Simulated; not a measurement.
# Cu: two normal modes frozen in

Aim: map the energy of Cu (P6_3/mmc, No. 194; 2 atoms in the cell) over two coordinates, and find its wells, ridges and stiffness.

Program: an electronic-structure code. Level of theory: DFT LDA, scalar-relativistic, plane waves, PAW. These are calculated values, not measurements.

4 further runs of the same task are left out: 3 that didn't finish, 1 set aside as unsound or not needed.

## Step 1: The starting structure

Symmetry: P6_3/mmc, No. 194, hexagonal system. The conventional cell has a = 2.534 Å, b = 2.534 Å, c = 4.113 Å, α = 90.00°, β = 90.00°, γ = 120.00°. Cu (site symmetry -6m2) is surrounded by 12 Cu at 2.52 to 2.53 Å.

As a file:

```
CELL_PARAMETERS angstrom
2.53410 0.00000 0.00000
-1.26705 2.19459 0.00000
0.00000 0.00000 4.11257
ATOMIC_POSITIONS crystal
Cu 0.33333 0.66667 0.25000
Cu 0.66667 0.33333 0.75000
```

Source of the structure: the Materials Project (structure only).

## Step 2: A first look at the start

Contents of input.yaml:

```yaml
crystal:
  lattice:
    - [2.5340966698, 0.0, 0.0]
    - [-1.2670483349, 2.1945920917, 0.0]
    - [0.0, 0.0, 4.112571]
  atoms:
    - { symbol: Cu, position: [0.33333333, 0.66666667, 0.25] }
    - { symbol: Cu, position: [0.66666667, 0.33333333, 0.75] }
basis:
  ecutwfc: 520.0
kpoints:
  mp_grid: { grid: [9, 9, 4] }
hamiltonian:
  xc: lda
  pseudopotentials: { kind: paw, paw: { folder: soft_1 } }
scf:
  occupations: { method: gaussian, width: 0.1 }
output:
  forces: true
  stress: true
  eigenvalues: true
```

Launch:

```
$ dft run input.yaml --threads 1 --pin off --max-ram 2048MiB --backend cpu --events-out ev --progress --plain --runs-dir out
```

Output (excerpt; [...] marks lines left out):

```text
[...]
SCF converged after 7 iterations
Free energy (F): -13111.403735 eV
[...]
E sigma→0 (E₀):  -13111.400433 eV
Entropy (-TS):   -0.006605 eV (-3.303 meV/atom)
Fermi energy:    16.545226 eV
[...]
--- Forces (eV/Å), atoms counted from 1 ---
  atom   1  Cu     0.00000000    -0.00000000     0.00000000
  atom   2  Cu    -0.00000000     0.00000000    -0.00000000
[...]
--- Stress (GPa, compression-positive) ---
       -9.007607       0.000000       0.000000
        0.000000      -9.007607      -0.000000
        0.000000      -0.000000      -5.456986
  P = ⅓ Tr σ = -7.8241 GPa (-78.241 kbar)
--- Band table (eV; the first three rows and the last of 36) ---
  k-point 0: bands = ["-95.2226", "-95.2048", "-53.0913", "-52.9896", "-52.9896", "-52.9701", "-52.9701", "-52.9641", "6.9378", "11.2914", "13.4733", "13.5143", "13.5143", "13.7411", "13.7411", "14.0308", "14.0308", "14.8481", "14.8481", "15.5386", "20.5494", "38.2497", "38.4351"]
[...]
```

It took 5.6 s on 1 thread of Intel Xeon Platinum 8259CL at 2.50GHz (Skylake/Cascade Lake), shared host; peak memory 0.35 GiB.

Read-out: pressure -7.8 GPa, largest force 0.00 eV/Å, gap on this mesh none (metal). By this gap the next run takes a mesh of 18×18×10.

## Step 3: Relaxing cell and atoms

Edit input.yaml of step 2 so:

```diff
@@ -11,3 +11,3 @@
 kpoints:
-  mp_grid: { grid: [9, 9, 4] }
+  mp_grid: { grid: [18, 18, 10] }
 hamiltonian:
@@ -21 +21,10 @@
   eigenvalues: true
+  write_density: true
+  write_potential: true
+  elf: true
+  volumetric_format: npy
+relax:
+  adjacent_minimum: "off"
+  f_tol: 0.005
+  max_steps: 80
+  cell: { stress_tol: 0.05 }
```

Launch:

```
$ dft run input.yaml --threads 1 --pin off --max-ram 2048MiB --backend cpu --events-out ev --progress --plain --runs-dir out
```

Output:

```text
Warning: <dir> the record states the generating functional pbe (its physics header spells it `PBE`), which answers neither for hamiltonian.xc's functional nor for the lda family's — results may be inconsistent (PPs are generated against a specific XC)
Warning: RAYON_NUM_THREADS=1 ignored (pool sized by the plan → 1); use --threads N
Engine: dft, x86_64-unknown-linux-gnu
Pseudopotentials: kind: paw
Pseudopotential: Cu, paw, valence charge 19, recommended cutoff 420 eV (normal), <dir>
Functional definition: SPW92
  exchange = slater_x
  correlation = pw_c
Crystal: 2 atoms, lattice volume = 22.871 Å³
Basis set: ecut = 520 eV, 615 PW (Γ)
Bands: 23, of which v1, the nominal top of the filled ones, is band 19 counted from 1 (18 counted from 0)
Symmetry: 24 space group operations
Space group: P63/mmc (ITA 194), of the structure as read, at distance tolerance 2.8e-5 Å
k-points: 222 of 3240
Non-local potential: Cu, projectors of the file, l = 0: 3, l = 1: 2, l = 2: 3, l = 3: 1
PAW form: soft (Blöchl's): semilocal exchange-correlation on the pseudo side does not see the compensation charge
PAW frozen core: Cu, regenerated for the run's functional, and the local potential with it (the file was generated under x = pbe(κ = 0.804, μ = 0.2195149727645171), c = pbe(β = 0.06672455060314922))
PAW one-centre angular grid: Cu, 590 points (default); XC on 64 Gauss nodes
Initial density: superposition of atomic densities (chi_scale 0.1, normalization cell)
Initial wavefunctions: pseudopotential atomic-orbital guess
Functional: x = slater, c = lda
SCF iter   1: F=—  HF=-13113.728677 eV  |F-HF|=—  |Δ(HF+E_count)|=         —  Δρ=3.05e-1  dr2=1.23e1  ethr=3.10e-3  ⟨swp⟩=4.4  Hψ=18285  notcnv=0
preconditioner: auto → none  [metal: Δε(μ)=0.015 eV  Ē_g=10.056 eV  σ=0.100 eV  W_gap=0.08  n_scr=8 (ndim 8)  ℏωp=36.4 eV  f_vac=0.000  D(μ)=1.35/eV (n_scr^D=22)  sad-step TF]
SCF iter   2: F=—  HF=-13111.939486 eV  |F-HF|=—  |Δ(HF+E_count)|=    1.79e0  Δρ=1.31e-1  dr2=2.53e0  ethr=3.10e-3  ⟨swp⟩=2.1  Hψ=10129  notcnv=0  defer=39
SCF iter   3: F=—  HF=-13111.437409 eV  |F-HF|=—  |Δ(HF+E_count)|=   5.02e-1  Δρ=3.73e-2  dr2=2.17e-1  ethr=3.10e-3  ⟨swp⟩=2.1  Hψ=7757  notcnv=0  defer=39
SCF iter   4: F=—  HF=-13111.393858 eV  |F-HF|=—  |Δ(HF+E_count)|=   4.36e-2  Δρ=3.51e-3  dr2=8.61e-4  ethr=5.70e-4  ⟨swp⟩=2.0  Hψ=7906  notcnv=0  defer=42
SCF iter   5: F=—  HF=-13111.397128 eV  |F-HF|=—  |Δ(HF+E_count)|=   3.27e-3  Δρ=5.76e-4  dr2=4.63e-5  ethr=2.27e-6  ⟨swp⟩=2.0  Hψ=10297  notcnv=0  defer=42
SCF iter   6: F=—  HF=-13111.397118 eV  |F-HF|=—  |Δ(HF+E_count)|=   1.00e-5  Δρ=3.68e-5  dr2=1.67e-7  ethr=1.22e-7  ⟨swp⟩=2.0  Hψ=7374  notcnv=0  defer=42
SCF iter   7: F=-13111.397118 eV  HF=-13111.397118 eV  |F-HF|=3.04e-10  |Δ(HF+E_count)|=   2.76e-8  Δρ=1.85e-6  dr2=3.26e-10  ethr=2.63e-10  ⟨swp⟩=8.9  Hψ=34330  notcnv=0
SCF 1 converged in 7 iterations: F = -13111.397118 eV  dr2 = 3.26e-10
  Residual-converged pass: ⟨swp⟩=1.0  Hψ=5997  notcnv=0  max |occ|·‖R‖ = 7.0e-9 eV (tolerance 1.0e-8 eV)  dr2=3.26e-10  dr2_onsite=4.33e-9  max |Δocc| = 1.1e-10
relax step   1: F+E_penalty+E_count = -13111.39711795 eV  Δ(F+E_penalty+E_count) = +0.000e0 eV  max|allowed force component| = 2.313e-18 eV/Å  Δτ_max = 0.0000 Å  P = -7.996 GPa  Ω = 22.871 Å³  (7 SCF iters, dr2 threshold 1.00e-7 eV, accepted)
Crystal: 2 atoms, lattice volume = 22.316 Å³
Basis set: ecut = 520 eV, 603 PW (Γ)
Initial density: handed on by an earlier stage of this run
Initial wavefunctions: those handed on with the density
iter 1 solved again at ethr=3.85e-5 eV; its pass at ethr=3.10e-3 eV (dr2=1.46e-2 eV) is discarded
SCF iter   1: F=—  HF=-13111.421768 eV  |F-HF|=—  |Δ(HF+E_count)|=         —  Δρ=1.03e-2  dr2=1.45e-2  ethr=3.85e-5  ⟨swp⟩=1.0  Hψ=24279  notcnv=0
preconditioner: auto → none  [metal: Δε(μ)=0.015 eV  Ē_g=11.285 eV  σ=0.100 eV  W_gap=0.09  n_scr=8 (ndim 8)  ℏωp=36.9 eV  f_vac=0.000  D(μ)=0.93/eV (n_scr^D=2)]
SCF iter   2: F=—  HF=-13111.418788 eV  |F-HF|=—  |Δ(HF+E_count)|=   2.98e-3  Δρ=1.20e-3  dr2=7.62e-5  ethr=3.82e-5  ⟨swp⟩=2.1  Hψ=6935  notcnv=0
SCF iter   3: F=—  HF=-13111.418660 eV  |F-HF|=—  |Δ(HF+E_count)|=   1.28e-4  Δρ=4.76e-4  dr2=3.85e-5  ethr=2.01e-7  ⟨swp⟩=2.0  Hψ=9339  notcnv=0
SCF iter   4: F=—  HF=-13111.418660 eV  |F-HF|=—  |Δ(HF+E_count)|=   4.03e-7  Δρ=2.07e-4  dr2=5.66e-6  ethr=1.01e-7  ⟨swp⟩=2.0  Hψ=7337  notcnv=0
SCF iter   5: F=—  HF=-13111.418665 eV  |F-HF|=—  |Δ(HF+E_count)|=   4.63e-6  Δρ=4.33e-5  dr2=2.49e-7  ethr=1.49e-8  ⟨swp⟩=2.0  Hψ=7550  notcnv=0
SCF iter   6: F=-13111.418665 eV  HF=-13111.418665 eV  |F-HF|=1.48e-9  |Δ(HF+E_count)|=   1.90e-7  Δρ=4.61e-6  dr2=2.90e-9  ethr=5.26e-10  ⟨swp⟩=8.0  Hψ=34981  notcnv=0
SCF 2 converged in 6 iterations: F = -13111.418665 eV  dr2 = 2.90e-9
  Residual-converged pass: ⟨swp⟩=1.0  Hψ=5997  notcnv=0  max |occ|·‖R‖ = 7.1e-9 eV (tolerance 1.0e-8 eV)  dr2=2.90e-9  dr2_onsite=5.50e-9  max |Δocc| = 9.4e-11
relax step   2: F+E_penalty+E_count = -13111.41866471 eV  Δ(F+E_penalty+E_count) = -2.155e-2 eV  max|allowed force component| = 9.252e-18 eV/Å  Δτ_max = 0.0000 Å  P = -4.191 GPa  Ω = 22.316 Å³  energy of the carried Pulay correction = +4.873e-5 eV  (6 SCF iters, dr2 threshold 2.00e-7 eV, accepted)
Crystal: 2 atoms, lattice volume = 21.732 Å³
Basis set: ecut = 520 eV, 579 PW (Γ)
iter 1 solved again at ethr=4.34e-5 eV; its pass at ethr=3.10e-3 eV (dr2=1.65e-2 eV) is discarded
SCF iter   1: F=—  HF=-13111.429393 eV  |F-HF|=—  |Δ(HF+E_count)|=         —  Δρ=1.11e-2  dr2=1.63e-2  ethr=4.34e-5  ⟨swp⟩=1.0  Hψ=24399  notcnv=0
preconditioner: auto → none  [metal: Δε(μ)=0.010 eV  Ē_g=11.545 eV  σ=0.100 eV  W_gap=0.06  n_scr=8 (ndim 8)  ℏωp=37.4 eV  f_vac=0.000  D(μ)=0.96/eV (n_scr^D=2)]
SCF iter   2: F=—  HF=-13111.425995 eV  |F-HF|=—  |Δ(HF+E_count)|=   3.40e-3  Δρ=1.35e-3  dr2=9.32e-5  ethr=4.30e-5  ⟨swp⟩=2.1  Hψ=6925  notcnv=0
SCF iter   3: F=—  HF=-13111.425847 eV  |F-HF|=—  |Δ(HF+E_count)|=   1.48e-4  Δρ=5.21e-4  dr2=4.26e-5  ethr=2.45e-7  ⟨swp⟩=2.0  Hψ=9341  notcnv=0
SCF iter   4: F=—  HF=-13111.425848 eV  |F-HF|=—  |Δ(HF+E_count)|=   1.43e-6  Δρ=2.32e-4  dr2=5.93e-6  ethr=1.12e-7  ⟨swp⟩=2.0  Hψ=7368  notcnv=0
SCF iter   5: F=—  HF=-13111.425855 eV  |F-HF|=—  |Δ(HF+E_count)|=   6.75e-6  Δρ=4.43e-5  dr2=2.13e-7  ethr=1.56e-8  ⟨swp⟩=2.0  Hψ=7553  notcnv=0
SCF iter   6: F=-13111.425855 eV  HF=-13111.425855 eV  |F-HF|=4.18e-10  |Δ(HF+E_count)|=   2.34e-7  Δρ=4.24e-6  dr2=2.07e-9  ethr=5.26e-10  ⟨swp⟩=7.9  Hψ=36271  notcnv=0
SCF 3 converged in 6 iterations: F = -13111.425855 eV  dr2 = 2.07e-9
  Residual-converged pass: ⟨swp⟩=1.0  Hψ=5996  notcnv=0  max |occ|·‖R‖ = 7.1e-9 eV (tolerance 1.0e-8 eV)  dr2=2.07e-9  dr2_onsite=4.70e-9  max |Δocc| = 2.4e-10
relax step   3: F+E_penalty+E_count = -13111.42585518 eV  Δ(F+E_penalty+E_count) = -7.190e-3 eV  max|allowed force component| = 5.782e-18 eV/Å  Δτ_max = 0.0000 Å  P = +0.485 GPa  Ω = 21.732 Å³  energy of the carried Pulay correction = +1.012e-4 eV  (6 SCF iters, dr2 threshold 2.00e-7 eV, accepted)
Crystal: 2 atoms, lattice volume = 21.791 Å³
Basis set: ecut = 520 eV, 591 PW (Γ)
iter 1 solved again at ethr=4.50e-7 eV; its pass at ethr=3.10e-3 eV (dr2=1.71e-4 eV) is discarded
SCF iter   1: F=—  HF=-13111.425971 eV  |F-HF|=—  |Δ(HF+E_count)|=         —  Δρ=1.11e-3  dr2=1.65e-4  ethr=4.50e-7  ⟨swp⟩=1.1  Hψ=19396  notcnv=0
preconditioner: auto → none  [metal: Δε(μ)=0.012 eV  Ē_g=11.574 eV  σ=0.100 eV  W_gap=0.07  n_scr=8 (ndim 8)  ℏωp=37.3 eV  f_vac=0.000  D(μ)=0.92/eV (n_scr^D=2)]
SCF iter   2: F=—  HF=-13111.425936 eV  |F-HF|=—  |Δ(HF+E_count)|=   3.47e-5  Δρ=1.37e-4  dr2=9.70e-7  ethr=4.33e-7  ⟨swp⟩=2.1  Hψ=6867  notcnv=0
SCF iter   3: F=—  HF=-13111.425935 eV  |F-HF|=—  |Δ(HF+E_count)|=   1.62e-6  Δρ=5.31e-5  dr2=4.68e-7  ethr=2.55e-9  ⟨swp⟩=2.0  Hψ=9343  notcnv=0
iter 4 did not close the SCF: its close was put off for the readings that it lacked (scf_convergence_deferred on its scf_iter line)
SCF iter   4: F=-13111.425935 eV  HF=-13111.425935 eV  |F-HF|=1.71e-8  |Δ(HF+E_count)|=  4.84e-10  Δρ=2.28e-5  dr2=6.18e-8  ethr=1.23e-9  ⟨swp⟩=2.0  Hψ=7359  notcnv=0
iter 5 did not close the SCF: its close was put off for the readings that it lacked (scf_convergence_deferred on its scf_iter line)
SCF iter   5: F=-13111.425935 eV  HF=-13111.425935 eV  |F-HF|=2.23e-9  |Δ(HF+E_count)|=   6.83e-8  Δρ=4.53e-6  dr2=3.22e-9  ethr=1.63e-10  ⟨swp⟩=2.0  Hψ=7553  notcnv=0
SCF iter   6: F=-13111.425935 eV  HF=-13111.425935 eV  |F-HF|=2.36e-11  |Δ(HF+E_count)|=   1.80e-9  Δρ=4.65e-7  dr2=3.47e-11  ethr=8.47e-12  ⟨swp⟩=4.0  Hψ=26192  notcnv=0
SCF 4 converged in 6 iterations: F = -13111.425935 eV  dr2 = 3.47e-11
relax step   4: F+E_penalty+E_count = -13111.42593462 eV  Δ(F+E_penalty+E_count) = -7.944e-5 eV  max|allowed force component| = 9.252e-18 eV/Å  Δτ_max = 0.0000 Å  P = -0.018 GPa  Ω = 21.791 Å³  energy of the carried Pulay correction = +9.590e-5 eV  (6 SCF iters, dr2 threshold 2.00e-7 eV, accepted)
Initial wavefunctions: pseudopotential atomic-orbital guess (no wavefunctions were taken with the density)
iter 1 solved again at ethr=6.27e-10 eV; its pass at ethr=3.10e-3 eV (dr2=2.38e-7 eV) is discarded
SCF iter   1: F=—  HF=-13111.425841 eV  |F-HF|=—  |Δ(HF+E_count)|=         —  Δρ=2.77e-5  dr2=2.70e-8  ethr=6.27e-10  ⟨swp⟩=3.5  Hψ=34623  notcnv=0
preconditioner: auto → none  [metal: Δε(μ)=0.012 eV  Ē_g=11.569 eV  σ=0.100 eV  W_gap=0.07  n_scr=8 (ndim 8)  ℏωp=37.3 eV  f_vac=0.000  D(μ)=0.93/eV (n_scr^D=2)]
SCF iter   2: F=—  HF=-13111.425841 eV  |F-HF|=—  |Δ(HF+E_count)|=   1.34e-8  Δρ=1.47e-5  dr2=9.02e-9  ethr=7.11e-11  ⟨swp⟩=1.0  Hψ=5106  notcnv=0
SCF iter   3: F=—  HF=-13111.425841 eV  |F-HF|=—  |Δ(HF+E_count)|=   4.92e-9  Δρ=2.48e-6  dr2=6.77e-10  ethr=2.37e-11  ⟨swp⟩=1.0  Hψ=5106  notcnv=0
iter 4 did not close the SCF: its close was put off for the readings that it lacked (scf_convergence_deferred on its scf_iter line)
SCF iter   4: F=-13111.425841 eV  HF=-13111.425841 eV  |F-HF|=7.28e-12  |Δ(HF+E_count)|=  1.95e-10  Δρ=5.36e-7  dr2=6.21e-12  ethr=1.78e-12  ⟨swp⟩=2.0  Hψ=7369  notcnv=0
iter 5 did not close the SCF: its close was put off for the readings that it lacked (scf_convergence_deferred on its scf_iter line)
SCF iter   5: F=-13111.425841 eV  HF=-13111.425841 eV  |F-HF|=7.28e-12  |Δ(HF+E_count)|=  5.46e-12  Δρ=6.75e-8  dr2=1.88e-13  ethr=1.00e-12  ⟨swp⟩=1.0  Hψ=5106  notcnv=0
iter 6 did not close the SCF: its close was put off for the readings that it lacked (scf_convergence_deferred on its scf_iter line)
SCF iter   6: F=-13111.425841 eV  HF=-13111.425841 eV  |F-HF|=3.64e-12  |Δ(HF+E_count)|=  1.82e-12  Δρ=2.59e-9  dr2=4.27e-16  ethr=1.00e-12  ⟨swp⟩=1.0  Hψ=5106  notcnv=0
iter 7 did not close the SCF: its close was put off for the readings that it lacked (scf_convergence_deferred on its scf_iter line)
SCF iter   7: F=-13111.425841 eV  HF=-13111.425841 eV  |F-HF|=0.00e0  |Δ(HF+E_count)|=    0.00e0  Δρ=3.47e-10  dr2=1.33e-17  ethr=1.00e-12  ⟨swp⟩=1.0  Hψ=5106  notcnv=0
SCF iter   8: F=-13111.425841 eV  HF=-13111.425841 eV  |F-HF|=0.00e0  |Δ(HF+E_count)|=  1.82e-12  Δρ=8.40e-11  dr2=8.64e-19  ethr=1.00e-12  ⟨swp⟩=1.1  Hψ=11181  notcnv=0
SCF 5 converged in 8 iterations: F = -13111.425841 eV  dr2 = 8.64e-19
relax step   5: F+E_penalty+E_count = -13111.42584055 eV  Δ(F+E_penalty+E_count) = +9.406e-5 eV  max|allowed force component| = 1.156e-17 eV/Å  Δτ_max = 0.0000 Å  P = -0.016 GPa  Ω = 21.791 Å³  stress off target by 3.48e-2 GPa  SCF on the basis re-selected at this cell (its energy is not comparable with the rows above)  (8 SCF iters)
basis re-selected at this cell: Δ(F+E_penalty+E_count) = +9.406e-5 eV, ΔP = +0.001 GPa vs the last step (what re-selecting the basis moved, of the pressure what is left beyond the Pulay correction that the steps carried, after the strain that the cell walked since its last selection, with what the two solves' SCF thresholds leave and, on support functions, any second-order correction that the steps lacked; it is no measure of the basis error at this ecutwfc). This SCF's stress stands 3.48e-2 GPa from its target on what of the cell is left free (relax.cell.stress_tol is 5.00e-2 GPa) and its largest allowed force component is 1.16e-17 eV/Å (relax.f_tol is 5.00e-3 eV/Å): within both
SCF converged after 8 iterations
Free energy (F): -13111.425841 eV
Harris-Foulkes:  -13111.425841 eV  (|F-HF|=0.00e0)
Internal energy: -13111.421210 eV  (E = F + TS)
E sigma→0 (E₀):  -13111.423525 eV
Entropy (-TS):   -0.004631 eV (-2.315 meV/atom)
Fermi energy:    17.605618 eV
--- Per-component energies (eV) ---
  E_band       = -685.761772
  E_kinetic    = 528.417367
  E_local      = -8713.271489  (includes V_loc(G=0)·N_el)
  E_nonlocal   = 1785.547567
  E_hartree    = 3689.074942
  E_xc         = -139.283614
  E_vxc        = -180.569666  (∫ρ·V_xc dr)
  E_paw        = -3490.524677  (= ΣΔE_a)
  E_vpaw       = -1484.036102  (= ΣTr[D̂ρ^β])
  E_aug_tail   = 0.000666  (compensation charges beyond the density's cutoff)
  E_ewald      = -6772.281294
  E_core_change = 0.899322  (= ΣΔE_core)
  E_smearing   = -0.004631  (= −TS)
  E_closure    = 0.000000  (closes the sum)
  Σ components = -13111.425841   (vs F -13111.425841, Δ=0.00e0)
--- Forces (eV/Å), atoms counted from 1 ---
  atom   1  Cu     0.00000000     0.00000000     0.00000000
  atom   2  Cu     0.00000000    -0.00000000     0.00000000
  max |Σ_I F_I| component: 4.63e-18 eV/Å
--- Stress (GPa, compression-positive) ---
       -0.034758      -0.000000       0.000000
        0.000000      -0.034758       0.000000
        0.000000       0.000000       0.020315
  P = ⅓ Tr σ = -0.0164 GPa (-0.164 kbar)
--- Band table (eV; the first three rows and the last of 222) ---
  k-point 0: bands = ["-94.2816", "-94.2600", "-52.1637", "-52.0347", "-52.0347", "-52.0132", "-52.0124", "-52.0124", "7.6307", "12.0583", "14.3565", "14.4306", "14.4306", "14.6706", "14.6706", "14.9990", "14.9990", "15.8590", "15.8590", "16.4059", "21.7957", "39.8067", "40.4063"]
  k-point 1: bands = ["-94.2811", "-94.2605", "-52.1600", "-52.0341", "-52.0341", "-52.0169", "-52.0129", "-52.0129", "7.7273", "12.0051", "14.3360", "14.4104", "14.4104", "14.6500", "14.6500", "15.0467", "15.0467", "15.8535", "15.8535", "15.9804", "22.4582", "39.8113", "40.5021"]
  k-point 2: bands = ["-94.2796", "-94.2620", "-52.1493", "-52.0326", "-52.0326", "-52.0276", "-52.0145", "-52.0145", "8.0143", "11.8035", "14.2787", "14.3720", "14.3720", "14.5946", "14.5946", "15.1579", "15.1649", "15.1649", "15.8328", "15.8328", "24.0307", "38.6713", "39.8875"]
  k-point 221: bands = ["-94.2546", "-94.2546", "-52.1336", "-52.1336", "-52.1037", "-52.1037", "-52.0432", "-52.0432", "13.3554", "13.3554", "13.4732", "13.4732", "14.0649", "14.0649", "14.9933", "14.9933", "15.8867", "15.8867", "21.8916", "21.8916", "23.4939", "23.4939", "25.0639"]
--- Relaxed structure (4 steps of the walk, 4 accepted, 1 SCFs on fresh bases) ---
  F+E_penalty+E_count = -13111.42584055 eV   max|allowed force component| = 1.156e-17 eV/Å   (the final SCF, on the basis selected at the relaxed cell)
  cell:  # Å, volume = 21.7906 Å³
    - [2.488328653514398, 0.0, 0.0]
    - [-1.244164326757199, 2.1549558269081945, -1.2158353700489895e-18]
    - [0.0, -2.2784230848900686e-18, 4.063714387744301]
  atoms:
    - { symbol: Cu, position: [0.33333333333333337, 0.6666666666666667, 0.25] }
    - { symbol: Cu, position: [0.6666666666666667, 0.33333333333333337, 0.7500000000000001] }
```

Run time: 65 s. Hardware: 1 thread of Intel Xeon Platinum 8259CL at 2.50GHz (Skylake/Cascade Lake), shared host; peak memory 0.48 GiB.

Step by step:

| step | energy from step 1 (eV/cell) | largest force component (eV/Å) | pressure (GPa) | volume (Å³) |
| --- | --- | --- | --- | --- |
| 1 | 0.0000 | 0.0000 | -8.00 | 22.87 |
| 2 | -0.0215 | 0.0000 | -4.19 | 22.32 |
| 3 | -0.0287 | 0.0000 | 0.48 | 21.73 |
| 4 | -0.0288 | 0.0000 | -0.02 | 21.79 |
| 5 | -0.0287 | 0.0000 | -0.02 | 21.79 |

Step 1 is the start. Step 5 repeats the geometry before it on a plane-wave basis chosen anew for that cell, so its energy need not be comparable with the rows above.

|  | before | after | change |
| --- | --- | --- | --- |
| a (Å) | 2.534 | 2.488 | -1.8 % |
| b (Å) | 2.534 | 2.488 | -1.8 % |
| c (Å) | 4.113 | 4.064 | -1.2 % |
| volume (Å³/atom) | 11.44 | 10.90 | -4.7 % |
| shortest distance (Å) | 2.524 | 2.488 | -1.4 % |
| space group (0.01 Å) | P6_3/mmc | P6_3/mmc | same |

The run keeps the 24 symmetry operations of the start, so it could not have lowered the symmetry.

Density in a lattice plane of the grid's cell (edges 2.49 and 4.06 Å, at 0.333 of the third edge), which holds Cu.

Ten even steps from ' ' (0.23 e/Å³) to '@' (60.44 e/Å³):
```
                            
                            
                ..::::..    
              ..==****--..  
              ::**@@@@==..  
              ..==##**--..  
                ..::::..    
                            
                            
                            
                            
                            
                            
                            
                            
                            
                            
                            
                            
                            
```
Columns run along the first of these edges and rows up along the second, over one cell in 14 and 20 even steps from the bottom left corner. Atoms in the plane (fractional): Cu at (0.67, 0.75).

ELF in the same plane.

Values, 12 rows by 8 columns:
```
0.19 0.24 0.23 0.18 0.16 0.15 0.15 0.17
0.17 0.22 0.20 0.16 0.19 0.36 0.29 0.16
0.16 0.21 0.20 0.16 0.29 0.74 0.59 0.19
0.17 0.22 0.20 0.16 0.18 0.34 0.27 0.16
0.19 0.25 0.23 0.18 0.16 0.16 0.16 0.17
0.22 0.22 0.22 0.22 0.20 0.19 0.19 0.21
0.19 0.17 0.18 0.21 0.25 0.28 0.27 0.24
0.17 0.16 0.16 0.18 0.22 0.28 0.27 0.20
0.17 0.15 0.16 0.17 0.21 0.27 0.25 0.19
0.17 0.16 0.16 0.18 0.22 0.28 0.27 0.20
0.19 0.17 0.18 0.20 0.25 0.28 0.27 0.23
0.23 0.22 0.23 0.22 0.20 0.19 0.19 0.21
```
Columns run along the first of these edges and rows up along the second, over one cell in 8 and 12 even steps from the bottom left corner. Atoms in the plane (fractional): Cu at (0.67, 0.75).

Both are smooth fields of the valence electrons: close to the nuclei they are not physical.

[end of part 1 of 3]
